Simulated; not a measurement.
**GeH2+ (doublet): correlated methods under varied settings at scale of all distances = 1.000**

What do other methods and options give for GeH2+ (doublet) at this geometry, and how long do they take?

Method: the settings change from run to run; program: unnamed code, Gaussian basis.

20 further runs of the same task are left out: 17 that didn't finish, 3 set aside as unsound or not needed.

### Step 1. The system

The geometry derives from a PBE0/def2-TZVP stationary point (not a proven minimum). All distances are scaled together. No spin-orbit coupling is included. The filled d shell of Ge may be among the frozen orbitals whatever the setting's name suggests; the logs give the count.

3 atoms, charge 1, spin multiplicity 2.

Atoms are counted from 1 here; the program's logs count them from 0.

Bond lengths: Ge1–H2 1.552 Å, Ge1–H3 1.552 Å. Angles: H2–Ge1–H3 120.9°.

### Step 2. BCCD on UHF/6-31G

The input, in.yaml:

```yaml
crystal:
  periodic: [false, false, false]
  atoms:
    - {symbol: Ge, position_ang: [0.000000, -0.020660, 0.000000]}
    - {symbol: H, position_ang: [0.000000, 0.744460, -1.349862]}
    - {symbol: H, position_ang: [0.000000, 0.744460, 1.349862]}
basis:
  gaussian: {orbitals: 6-31G}
total_charge: 1
magnetization: {spin_polarized: true, initial_magnetization: 1}
correlation: {method: bccd, electrons: outside_noble_gas, diis_vectors: 4}
```

On the command line:

```console
$ dft run in.yaml --threads 1 --pin off --events-out ev --progress --plain --max-ram 2393MiB
```

Standard output, shortened:

```text
Functional definition: HF
  name "HF"
  cite "Fock, Z. Phys. 61, 126 (1930) doi:10.1007/BF01340294"
  parent pbe
[...]
314 factors; integrals over basis functions are off by at most 5.9e-4 eV
[...]
mean field -56486.37212427 eV, -2075.8358877288 hartree, gradient 4.8e-6 eV, S^2 0.753122; 1 other end points of the search recorded, 0 dependent functions left out
determinant -56486.37212427 eV, -2075.8358877288 hartree, with singles and doubles -56487.73251664 eV, -2075.8858812261 hartree
determinant -56484.32305954 eV, -2075.7605859887 hartree, with singles and doubles -56485.90816347 eV, -2075.8188374838 hartree
14 core orbitals not correlated: weight in the atoms' cores, before any rotation towards them, 0.998 or more for the frozen orbitals, at most 0.001 for the correlated occupied ones
reference -56486.37212427 eV, -2075.8358877288 hartree; 3, 2 occupied and 16, 17 virtual orbitals, 314 factors
second order -0.94586190 eV of doubles, -0.00000000 eV of singles
cycle   1  -1.36496504 eV  change   -7.4e-2 eV  update   1.1e-2
[...]
cycle   8  -1.37109745 eV  change    2.2e-6 eV  update   3.5e-6
Total energy: -56487.74322173 eV, -2075.8862746309 hartree
```

It took 4.3 s on 1 thread of Intel Xeon at 2.50GHz, shared host.

From the report: ⟨S²⟩ of the determinant 0.753 (pure doublet: 0.75); correlation -1.3711 eV; largest double amplitude 0.06.

### Step 3. CCSD(T)/def2-SVP

in.yaml, as its differences from that of step 2:

```diff
@@ -7,5 +7,7 @@
 basis:
-  gaussian: {orbitals: 6-31G}
+  gaussian: {orbitals: def2-SVP}
 total_charge: 1
 magnetization: {spin_polarized: true, initial_magnetization: 1}
-correlation: {method: bccd, electrons: outside_noble_gas, diis_vectors: 4}
+hamiltonian: {xc: {name: PBE0}}
+correlation: {method: ccsd_t, electrons: outside_noble_gas}
+scf: {lower_state_search: off}
```

Launched as before.

Standard output, shortened:

```text
Functional definition: PBE0
  name "PBE0"
  cite "Adamo & Barone, J. Chem. Phys. 110, 6158 (1999) doi:10.1063/1.478522"
  cite "Perdew, Burke & Ernzerhof, Phys. Rev. Lett. 77, 3865 (1996) doi:10.1103/PhysRevLett.77.3865"
  parent pbe
[...]
418 factors; integrals over basis functions are off by at most 1.3e-3 eV
[...]
mean field -56525.80075529 eV, -2077.2848631929 hartree, gradient 4.5e-6 eV, S^2 0.752132; 0 other end points of the search recorded, 0 dependent functions left out
14 core orbitals not correlated: weight in the atoms' cores, before any rotation towards them, 0.999 or more for the frozen orbitals, at most 0.000 for the correlated occupied ones
reference -56488.35986665 eV, -2075.9089359139 hartree; 3, 2 occupied and 25, 26 virtual orbitals, 418 factors
second order -1.72961764 eV of doubles, -0.11728437 eV of singles
cycle   1  -2.19515068 eV  change   -3.5e-1 eV  update   4.4e-2
[...]
cycle   9  -2.33550587 eV  change    2.2e-6 eV  update   3.3e-6
perturbative correction -0.04158403 eV, -0.0015281849 hartree
Total energy: -56490.73695655 eV, -2075.9962923566 hartree
Checks for a lower state left out: stability, starts, cluster_reference, orbital_swaps, neighbouring_geometries, increment
```

It took 3.6 s on 1 thread of Intel Xeon at 2.50GHz, shared host.

From the report: ⟨S²⟩ of the determinant 0.752 (pure doublet: 0.75); correlation -2.3771 eV; T1 0.021; largest double amplitude 0.06. The orbitals are Kohn-Sham ones, so correlation energy and T1 don't compare with those on Hartree-Fock orbitals.

### Step 4. NEVPT2(9,7)/cc-pVDZ

The input, in.yaml:

```yaml
crystal:
  periodic: [false, false, false]
  atoms:
    - {symbol: Ge, position_ang: [0.000000, -0.020660, 0.000000]}
    - {symbol: H, position_ang: [0.000000, 0.744460, -1.349862]}
    - {symbol: H, position_ang: [0.000000, 0.744460, 1.349862]}
basis:
  gaussian: {orbitals: cc-pVDZ}
total_charge: 1
magnetization: {spin_polarized: false, initial_magnetization: 1}
correlation: {method: sc_nevpt2, electrons: valence, active_space: {window: {electrons: 9, orbitals: 7}}}
accuracy: high
scf: {lower_state_search: off}
```

The command is unchanged.

Standard output, shortened:

```text
Functional definition: HF
  name "HF"
  cite "Fock, Z. Phys. 61, 126 (1930) doi:10.1007/BF01340294"
  parent pbe
[...]
719 factors; integrals over basis functions are off by at most 4.4e-9 eV
[...]
mean field -56494.92714823 eV, -2076.1502790605 hartree, gradient 9.4e-9 eV, S^2 0.750000; 0 other end points of the search recorded, 0 dependent functions left out
reference -56494.92714823 eV, -2076.1502790605 hartree; 17, 16 occupied and 20, 21 virtual orbitals, 719 factors
state -56495.84839767 eV, -2076.1841343528 hartree
state -56495.84839767 eV, -2076.1841343528 hartree; corrected -56497.10857266 eV, -2076.2304449295 hartree
Total energy: -56497.10857266 eV, -2076.2304449295 hartree
Checks for a lower state left out: stability, starts, cluster_reference, orbital_swaps, neighbouring_geometries, increment
```

Run time: 12 s. Hardware: 1 thread of Intel Xeon at 2.50GHz, shared host.

From the report: 372 determinants; active occupations 2.00, 2.00, 1.98, 1.96, 1.00, 0.03, 0.02.

### Step 5. CCSDT/aug-cc-pVDZ

The input, in.yaml:

```yaml
crystal:
  periodic: [false, false, false]
  atoms:
    - {symbol: Ge, position_ang: [0.000000, -0.020660, 0.000000]}
    - {symbol: H, position_ang: [0.000000, 0.744460, -1.349862]}
    - {symbol: H, position_ang: [0.000000, 0.744460, 1.349862]}
basis:
  gaussian: {orbitals: aug-cc-pVDZ, fitting: {mean_field: def2-universal-jkfit}}
total_charge: 1
magnetization: {spin_polarized: false, initial_magnetization: 1}
hamiltonian: {xc: {name: PBE0}}
correlation: {method: ccsdt, electrons: outside_noble_gas}
accuracy: high
```

The command is unchanged.

Standard output, shortened:

```text
Functional definition: PBE0
  name "PBE0"
  cite "Adamo & Barone, J. Chem. Phys. 110, 6158 (1999) doi:10.1063/1.478522"
  cite "Perdew, Burke & Ernzerhof, Phys. Rev. Lett. 77, 3865 (1996) doi:10.1103/PhysRevLett.77.3865"
  parent pbe
[...]
302 factors; integrals over basis functions are off by at most 4.0e-1 eV
[...]
mean field -56532.09744015 eV, -2077.5162620938 hartree, gradient 1.3e-8 eV, S^2 0.750000; 0 other end points of the search recorded, 0 dependent functions left out
14 core orbitals not correlated: weight in the atoms' cores, before any rotation towards them, 0.999 or more for the frozen orbitals, at most 0.000 for the correlated occupied ones
reference -56494.66428913 eV, -2076.1406191665 hartree; 3, 2 occupied and 37, 38 virtual orbitals, 302 factors
second order -1.77037871 eV of doubles, -0.15096085 eV of singles
cycle   1  -2.29193521 eV  change   -3.7e-1 eV  update   4.9e-2
[...]
cycle  21  -2.49318616 eV  change   1.2e-10 eV  update  1.9e-10
Total energy: -56497.15747528 eV, -2076.2322420678 hartree
```

Wall time 15 s (1 thread of Intel Xeon at 2.50GHz, shared host).

From the report: correlation -2.4932 eV; T1 0.023; largest double amplitude 0.06. The orbitals are Kohn-Sham ones, so correlation energy and T1 don't compare with those on Hartree-Fock orbitals.

### Step 6. HF/aug-cc-pVDZ

The input, in.yaml:

```yaml
crystal:
  periodic: [false, false, false]
  atoms:
    - {symbol: Ge, position_ang: [0.000000, -0.020660, 0.000000]}
    - {symbol: H, position_ang: [0.000000, 0.744460, -1.349862]}
    - {symbol: H, position_ang: [0.000000, 0.744460, 1.349862]}
basis:
  gaussian: {orbitals: aug-cc-pVDZ}
total_charge: 1
magnetization: {spin_polarized: true, initial_magnetization: 1}
hamiltonian: {xc: hf}
output: {forces: true, orbitals: {seedname: orbitals}}
```

Same command.

Standard output, shortened:

```text
Functional definition: HF
  name "HF"
  cite "Fock, Z. Phys. 61, 126 (1930) doi:10.1007/BF01340294"
  parent pbe
[...]
576 factors; integrals over basis functions are off by at most 6.7e-4 eV
[...]
mean field -56495.02561651 eV, -2076.1538977029 hartree, gradient 6.3e-6 eV, S^2 0.757571; 0 other end points of the search recorded, 0 dependent functions left out
[...]
reference -56495.02561651 eV, -2076.1538977029 hartree; 17, 16 occupied and 37, 38 virtual orbitals, 576 factors
Total energy: -56495.02561651 eV, -2076.1538977029 hartree
Atom 0 at     0.000000    -0.020660     0.000000 Å, force    -0.000000     0.262494     0.000000 eV/Å
Atom 1 at     0.000000     0.744460    -1.349862 Å, force     0.000000    -0.131247     0.246467 eV/Å
Atom 2 at     0.000000     0.744460     1.349862 Å, force     0.000000    -0.131247    -0.246467 eV/Å
Dipole moment:    -0.000000     0.047815    -0.000000 e Å
```

Run time: 5 s. Hardware: 1 thread of Intel Xeon at 2.50GHz, shared host.

From the report: ⟨S²⟩ of the determinant 0.758 (pure doublet: 0.75).

### Step 7. CCSDT(Q)/B on UHF/STO-3G

in.yaml, as its differences from that of step 6:

```diff
@@ -7,6 +7,7 @@
 basis:
-  gaussian: {orbitals: aug-cc-pVDZ}
+  gaussian: {orbitals: STO-3G}
 total_charge: 1
 magnetization: {spin_polarized: true, initial_magnetization: 1}
-hamiltonian: {xc: hf}
-output: {forces: true, orbitals: {seedname: orbitals}}
+correlation: {method: ccsdt_q_b, electrons: outside_noble_gas}
+scf: {lower_state_search: full}
+output: {forces: true}
```

Same command.

Standard output, shortened:

```text
Functional definition: HF
  name "HF"
  cite "Fock, Z. Phys. 61, 126 (1930) doi:10.1007/BF01340294"
  parent pbe
[...]
227 factors; integrals over basis functions are off by at most 3.6e-8 eV
[...]
mean field -55854.78195006 eV, -2052.6253769336 hartree, gradient 3.1e-6 eV, S^2 0.750991; 5 other end points of the search recorded, 0 dependent functions left out
determinant -55854.78195006 eV, -2052.6253769336 hartree, with singles and doubles -55855.84298305 eV, -2052.6643691770 hartree
determinant -55852.47096946 eV, -2052.5404499629 hartree, with singles and doubles -55853.75479956 eV, -2052.5876298489 hartree
14 core orbitals not correlated: weight in the atoms' cores, before any rotation towards them, 0.977 or more for the frozen orbitals, at most 0.029 for the correlated occupied ones
reference -55854.78195006 eV, -2052.6253769336 hartree; 3, 2 occupied and 3, 4 virtual orbitals, 227 factors
second order -0.66663810 eV of doubles, -0.00000000 eV of singles
cycle   1  -0.90596966 eV  change   -2.4e-1 eV  update   4.6e-2
[...]
cycle  11  -1.08060849 eV  change   -5.9e-8 eV  update   2.3e-7
perturbative correction -0.00022718 eV, -0.0000083487 hartree
[...]
Total energy: -55855.86278573 eV, -2052.6650969121 hartree
Atom 0 at     0.000000    -0.020660     0.000000 Å, force    -0.000000     0.834168    -0.000000 eV/Å
Atom 1 at     0.000000     0.744460    -1.349862 Å, force     0.000000    -0.417084     0.886713 eV/Å
Atom 2 at     0.000000     0.744460     1.349862 Å, force     0.000000    -0.417084    -0.886713 eV/Å
Dipole moment:     0.000000    -0.005655    -0.000000 e Å
```

It took 8 s on 1 thread of Intel Xeon at 2.50GHz, shared host.

From the report: ⟨S²⟩ of the determinant 0.751 (pure doublet: 0.75); correlation -1.0808 eV; T1 0.007; largest double amplitude 0.07.

### Step 8. CCSD(T)/aug-cc-pVDZ

The input, in.yaml:

```yaml
crystal:
  periodic: [false, false, false]
  atoms:
    - {symbol: Ge, position_ang: [0.000000, -0.020660, 0.000000]}
    - {symbol: H, position_ang: [0.000000, 0.744460, -1.349862]}
    - {symbol: H, position_ang: [0.000000, 0.744460, 1.349862]}
basis:
  gaussian: {orbitals: aug-cc-pVDZ}
total_charge: 1
magnetization: {spin_polarized: true, initial_magnetization: 1}
hamiltonian: {xc: {name: PBE}}
correlation: {method: ccsd_t, electrons: outside_noble_gas}
accuracy: high
output: {forces: true}
```

The command is unchanged.

Standard output, shortened:

```text
Functional definition: PBE
  name "PBE"
  cite "Perdew, Burke & Ernzerhof, Phys. Rev. Lett. 77, 3865 (1996) doi:10.1103/PhysRevLett.77.3865"
  parent pbe
[...]
1012 factors; integrals over basis functions are off by at most 4.4e-9 eV
[...]
mean field -56530.57618881 eV, -2077.4603571378 hartree, gradient 1.3e-8 eV, S^2 0.751340; 0 other end points of the search recorded, 0 dependent functions left out
14 core orbitals not correlated: weight in the atoms' cores, before any rotation towards them, 0.999 or more for the frozen orbitals, at most 0.000 for the correlated occupied ones
reference -56494.45798919 eV, -2076.1330377839 hartree; 3, 2 occupied and 37, 38 virtual orbitals, 1012 factors
second order -1.80038299 eV of doubles, -0.20625294 eV of singles
cycle   1  -2.37281750 eV  change   -3.7e-1 eV  update   4.6e-2
[...]
cycle  20  -2.51712097 eV  change  -2.7e-11 eV  update  4.6e-10
perturbative correction -0.04335479 eV, -0.0015932590 hartree
[...]
Total energy: -56497.01846495 eV, -2076.2271335323 hartree
Atom 0 at     0.000000    -0.020660     0.000000 Å, force    -0.000000    -0.102442    -0.000000 eV/Å
Atom 1 at     0.000000     0.744460    -1.349862 Å, force    -0.000000     0.051221    -0.081320 eV/Å
Atom 2 at     0.000000     0.744460     1.349862 Å, force    -0.000000     0.051221     0.081320 eV/Å
Dipole moment:    -0.000000     0.051674    -0.000000 e Å
```

Wall time 31 s (1 thread of Intel Xeon at 2.50GHz, shared host); peak memory 0.27 GiB.

From the report: ⟨S²⟩ of the determinant 0.751 (pure doublet: 0.75); correlation -2.5605 eV; T1 0.031; largest double amplitude 0.05. The orbitals are Kohn-Sham ones, so correlation energy and T1 don't compare with those on Hartree-Fock orbitals.

### Step 9. BCCD on ROHF/aug-cc-pVDZ

The input, in.yaml:

```yaml
crystal:
  periodic: [false, false, false]
  atoms:
    - {symbol: Ge, position_ang: [0.000000, -0.020660, 0.000000]}
    - {symbol: H, position_ang: [0.000000, 0.744460, -1.349862]}
    - {symbol: H, position_ang: [0.000000, 0.744460, 1.349862]}
basis:
  gaussian: {orbitals: aug-cc-pVDZ, fitting: {mean_field: def2-universal-jkfit}}
total_charge: 1
magnetization: {spin_polarized: false, initial_magnetization: 1}
correlation: {method: bccd, electrons: outside_noble_gas}
```

Launched as before.

Standard output, shortened:

```text
Functional definition: HF
  name "HF"
  cite "Fock, Z. Phys. 61, 126 (1930) doi:10.1007/BF01340294"
  parent pbe
[...]
302 factors; integrals over basis functions are off by at most 4.0e-1 eV
[...]
mean field -56494.96504911 eV, -2076.1516718921 hartree, gradient 1.3e-6 eV, S^2 0.750000; 1 other end points of the search recorded, 0 dependent functions left out
determinant -56494.96504911 eV, -2076.1516718921 hartree, with singles and doubles -56497.24354140 eV, -2076.2354049392 hartree
determinant -56492.69604640 eV, -2076.0682875803 hartree, with singles and doubles -56495.32133090 eV, -2076.1647650065 hartree
14 core orbitals not correlated: weight in the atoms' cores, before any rotation towards them, 1.000 or more for the frozen orbitals, at most 0.000 for the correlated occupied ones
reference -56494.96504911 eV, -2076.1516718921 hartree; 3, 2 occupied and 37, 38 virtual orbitals, 302 factors
second order -1.67735838 eV of doubles, -0.02975863 eV of singles
cycle   1  -2.26771015 eV  change   -9.4e-2 eV  update   1.5e-2
[...]
cycle   9  -2.27455680 eV  change    1.0e-6 eV  update   2.9e-6
Total energy: -56497.23960591 eV, -2076.2352603129 hartree
```

It took 6.5 s on 1 thread of Intel Xeon at 2.50GHz, shared host.

From the report: correlation -2.2746 eV; largest double amplitude 0.05.

### Step 10. HF/def2-SVP

The input, in.yaml:

```yaml
crystal:
  periodic: [false, false, false]
  atoms:
    - {symbol: Ge, position_ang: [0.000000, -0.020660, 0.000000]}
    - {symbol: H, position_ang: [0.000000, 0.744460, -1.349862]}
    - {symbol: H, position_ang: [0.000000, 0.744460, 1.349862]}
basis:
  gaussian: {orbitals: def2-SVP}
total_charge: 1
magnetization: {spin_polarized: false, initial_magnetization: 1}
hamiltonian: {xc: hf, pseudopotentials: {relativity: scalar}}
accuracy: high
output: {forces: true, orbitals: {seedname: orbitals}}
```

The command is unchanged.

Standard output, shortened:

```text
Functional definition: HF
  name "HF"
  cite "Fock, Z. Phys. 61, 126 (1930) doi:10.1007/BF01340294"
  parent pbe
[...]
743 factors; integrals over basis functions are off by at most 3.8e-9 eV
[...]
mean field -56954.82200155 eV, -2093.0511031920 hartree, gradient 1.5e-8 eV, S^2 0.750000; 0 other end points of the search recorded, 0 dependent functions left out
[...]
reference -56954.82200155 eV, -2093.0511031920 hartree; 17, 16 occupied and 25, 26 virtual orbitals, 743 factors
Total energy: -56954.82200155 eV, -2093.0511031920 hartree
Relativity: scalar
Atom 0 at     0.000000    -0.020660     0.000000 Å, force     0.000000     0.500290     0.000000 eV/Å
Atom 1 at     0.000000     0.744460    -1.349862 Å, force     0.000000    -0.250145     0.420429 eV/Å
Atom 2 at     0.000000     0.744460     1.349862 Å, force    -0.000000    -0.250145    -0.420429 eV/Å
Dipole moment:     0.000000     0.043372    -0.000000 e Å
```

It took 3.2 s on 1 thread of Intel Xeon at 2.50GHz, shared host.

### Step 11. All runs side by side

Where basis and cores are those of an earlier FCI/aug-cc-pVDZ run (-56497.2966 eV), and the state is the same kind, the miss against it is given.

```csv
level,correlated,functions,energy (eV),from FCI (meV),time
BCCD on UHF/6-31G,outside noble gas,33,-56487.7432,,4.3 s
CCSD(T)/def2-SVP (on PBE0 orbitals),outside noble gas,42,-56490.7370,,3.6 s
"NEVPT2(9,7)/cc-pVDZ",valence,37,-56497.1086,,12 s
CCSDT/aug-cc-pVDZ (on PBE0 orbitals),outside noble gas,54,-56497.1575,139.1,15 s
HF/aug-cc-pVDZ,,54,-56495.0256,2271.0,5 s
CCSDT(Q)/B on UHF/STO-3G,outside noble gas,20,-55855.8628,,8 s
CCSD(T)/aug-cc-pVDZ (on PBE orbitals),outside noble gas,54,-56497.0185,278.1,31 s
BCCD on ROHF/aug-cc-pVDZ,outside noble gas,54,-56497.2396,57.0,6.5 s
HF/def2-SVP (relativity set),,42,-56954.8220,,3.2 s
```

### Step 12. Summary of results

```
quantity                                        value
    runs                                            9
quickest          HF/def2-SVP (relativity set), 3.2 s
 slowest  CCSD(T)/aug-cc-pVDZ (on PBE orbitals), 31 s
```

Total energies in different bases, with other cores or another treatment of relativity can't be set against each other. CCSD(T)/aug-cc-pVDZ (on PBE orbitals) took 10 times as long as HF/def2-SVP (relativity set); the jobs differ in more than the method. Among the correlated runs with a miss given, it spans +57 to +278 meV. Hartree-Fock, CASSCF and CASCI lack dynamic correlation by design. Cores frozen from Kohn-Sham orbitals shift the total energy.
